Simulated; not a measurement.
# C₅H₁₂ClGaO: single points with varied inputs, part 2 of 2

Gaussian basis; the settings change from run to run.

## (9) HF/def2-TZVPD

Set apart from the defaults: high accuracy, the search for lower states set to light.

Input file in.yaml:

```yaml
crystal:
  periodic: [false, false, false]
  atoms:
    - {symbol: C, position_ang: [2.614957, -0.745180, -1.865534]}
    - {symbol: C, position_ang: [1.713011, 0.440133, -2.186302]}
    - {symbol: Ga, position_ang: [0.221238, 0.673124, -0.945329]}
    - {symbol: Cl, position_ang: [-1.236395, 2.245025, -1.228202]}
    - {symbol: O, position_ang: [0.049233, -0.419730, 0.439613]}
    - {symbol: C, position_ang: [-0.931076, -0.455882, 1.458811]}
    - {symbol: C, position_ang: [-0.909737, 0.811668, 2.292023]}
    - {symbol: C, position_ang: [-2.307007, -0.748477, 0.890917]}
    - {symbol: H, position_ang: [3.058683, -0.658697, -0.871597]}
    - {symbol: H, position_ang: [2.065951, -1.688846, -1.886918]}
    - {symbol: H, position_ang: [3.432848, -0.822126, -2.587883]}
    - {symbol: H, position_ang: [2.272620, 1.380731, -2.184665]}
    - {symbol: H, position_ang: [1.280648, 0.356246, -3.188064]}
    - {symbol: H, position_ang: [-0.640554, -1.295694, 2.104303]}
    - {symbol: H, position_ang: [0.096375, 0.997193, 2.674232]}
    - {symbol: H, position_ang: [-1.588581, 0.726757, 3.144425]}
    - {symbol: H, position_ang: [-1.223080, 1.672671, 1.694974]}
    - {symbol: H, position_ang: [-2.648651, 0.077311, 0.260475]}
    - {symbol: H, position_ang: [-3.036694, -0.885018, 1.693110]}
    - {symbol: H, position_ang: [-2.283780, -1.661192, 0.291610]}
basis:
  gaussian: {orbitals: def2-TZVPD}
hamiltonian: {xc: {name: HF}}
accuracy: high
scf: {lower_state_search: light}
output: {forces: true}
```

On the command line:

```sh
$ dft run in.yaml --threads 4 --pin off --events-out ev --progress --plain --max-ram 46080MiB --backend cuda --devices 0, --max-vram 37GiB
```

Output, cut to the lines that bear on the results:

```text
Functional definition: HF
  name "HF"
  cite "Fock, Z. Phys. 61, 126 (1930) doi:10.1007/BF01340294"
  parent pbe
[...]
7094 factors; integrals over basis functions are off by at most 3.9e-8 eV
[...]
mean field -72223.13281358 eV, -2654.1511763014 hartree, gradient 2.9e-8 eV, S^2 0.000000; 0 other end points of the search recorded, 0 dependent functions left out
[...]
reference -72223.13281358 eV, -2654.1511763014 hartree; 49, 49 occupied and 384, 384 virtual orbitals, 7094 factors
Total energy: -72223.13281358 eV, -2654.1511763014 hartree
Atom 0 at     2.614957    -0.745180    -1.865534 Å, force     0.371202    -0.363248     0.010082 eV/Å
Atom 1 at     1.713011     0.440133    -2.186302 Å, force    -0.016978     0.385035    -0.378749 eV/Å
Atom 2 at     0.221238     0.673124    -0.945329 Å, force    -0.026300    -0.303241     0.351795 eV/Å
[...]
Atom 10 at     3.432848    -0.822126    -2.587883 Å, force    -0.207935    -0.000641     0.203449 eV/Å
Atom 11 at     2.272620     1.380731    -2.184665 Å, force    -0.073621    -0.270524    -0.048675 eV/Å
Atom 12 at     1.280648     0.356246    -3.188064 Å, force     0.187310    -0.002104     0.217400 eV/Å
Atom 13 at    -0.640554    -1.295694     2.104303 Å, force    -0.136067     0.306676    -0.205226 eV/Å
Atom 14 at     0.096375     0.997193     2.674232 Å, force    -0.262696    -0.040006    -0.085093 eV/Å
Atom 15 at    -1.588581     0.726757     3.144425 Å, force     0.179542     0.024648    -0.224480 eV/Å
Atom 16 at    -1.223080     1.672671     1.694974 Å, force     0.096048    -0.220205     0.240076 eV/Å
Atom 17 at    -2.648651     0.077311     0.260475 Å, force     0.038580    -0.281976     0.184735 eV/Å
Atom 18 at    -3.036694    -0.885018     1.693110 Å, force     0.190201     0.035199    -0.213132 eV/Å
Atom 19 at    -2.283780    -1.661192     0.291610 Å, force    -0.020140     0.231274     0.156051 eV/Å
Dipole moment:     0.219305    -0.179158    -0.020396 e Å
```

Wall time 11 s (1 × H100 (card shared with other runs) with 4 threads of AMD EPYC 7R13, shared host); peak host memory 1.7 GiB.

Largest force 0.762 eV/Å, dipole 1.36 D.

## (10) B2PLYP/cc-pVTZ-DK

Options: a grid of angular degree 11, the search for lower states set to off.

Edit in.yaml of step 9 so:

```diff
@@ -24,6 +24,4 @@
 basis:
-  gaussian: {orbitals: def2-TZVPD}
-hamiltonian: {xc: {name: HF}}
-accuracy: high
-scf: {lower_state_search: light}
-output: {forces: true}
+  gaussian: {orbitals: cc-pVTZ-DK, final_grid: {core_spheres: 5, valence_spheres: 4, degree: 11}}
+hamiltonian: {xc: {name: B2PLYP}}
+scf: {lower_state_search: off}
```

Launched as before.

Output, cut to the lines that bear on the results:

```text
Functional definition: B2PLYP
  name "B2PLYP"
  cite "Grimme, J. Chem. Phys. 124, 034108 (2006) doi:10.1063/1.2148954"
  cite "Becke, Phys. Rev. A 38, 3098 (1988) doi:10.1103/PhysRevA.38.3098"
  cite "Lee, Yang & Parr, Phys. Rev. B 37, 785 (1988) doi:10.1103/PhysRevB.37.785"
[...]
2435 factors; integrals over basis functions are off by at most 1.1e-3 eV
[...]
mean field -72860.14968801 eV, -2677.5611146510 hartree, gradient 2.8e-6 eV, S^2 0.000000; 0 other end points of the search recorded, 0 dependent functions left out
20 core orbitals not correlated: weight in the atoms' cores, before any rotation towards them, 1.000 or more for the frozen orbitals, at most 0.000 for the correlated occupied ones
reference -72860.14979227 eV, -2677.5611184827 hartree; 29, 29 occupied and 376, 376 virtual orbitals, 2435 factors
second order -48.74547627 eV of doubles, -0.00000000 eV of singles
Total energy: -72873.31107086 eV, -2678.0447865499 hartree
Relativity: scalar
Checks for a lower state left out: stability, starts, cluster_reference, orbital_swaps, neighbouring_geometries, increment
```

It took 4.3 s on 1 × H100 (card shared with other runs) with 4 threads of AMD EPYC 7R13, shared host; peak host memory 1.9 GiB.

## (11) The runs in one table

```csv
level,charge,multiplicity,geometry,functions,energy (eV),time
PBEsol/STO-3G,0,1,relaxed,69,-71374.287,6 s
r2SCANh/def2-mTZVPP,0,1,relaxed,242,-72327.986,16 s
SVWN5/aug-pcseg-2,0,3,shaken,661,-72132.589,31 s
wB97M-V/cc-pVTZ,0,1,relaxed,425,-72328.434,6 s
HSE06/STO-3G,0,1,relaxed,69,-71469.822,2 s
BLYP/def2-TZVPP,0,1,relaxed,444,-72333.737,3.1 s
PBE0-DH/aug-pcseg-2,0,3,relaxed,661,-72306.408,95 s
HF/def2-TZVPD,0,1,relaxed,433,-72223.133,11 s
B2PLYP/cc-pVTZ-DK,0,1,relaxed,425,-72873.311,4.3 s
```

## (12) Outcome

This closing draws on all 2 parts.

```
                                         quantity                      value
                                             runs                          9
                                         quickest          HSE06/STO-3G, 2 s
                                          slowest  PBE0-DH/aug-pcseg-2, 95 s
spread of total energies, same state and geometry                  1499.0 eV
                  dipole, same state and geometry             1.36 to 2.53 D
```

Run time spans a factor of 48, from HSE06/STO-3G to PBE0-DH/aug-pcseg-2. The jobs differ in tasks and options as well as level. Total energies at one charge and spin differ by 1499 eV between levels, so only differences within one level mean anything. Some of these runs are scalar-relativistic and others not, which shifts the totals of all-electron atoms past neon by eV; core potentials, where a basis has them, take the core out of the total altogether. At the PBE0-D4/def2-TZVP geometry and in the same state, runs without warnings or point charges leave forces up to 6.66 eV/Å (PBEsol/STO-3G). At that geometry and state the dipole changes by 86 % between the lowest and highest value.
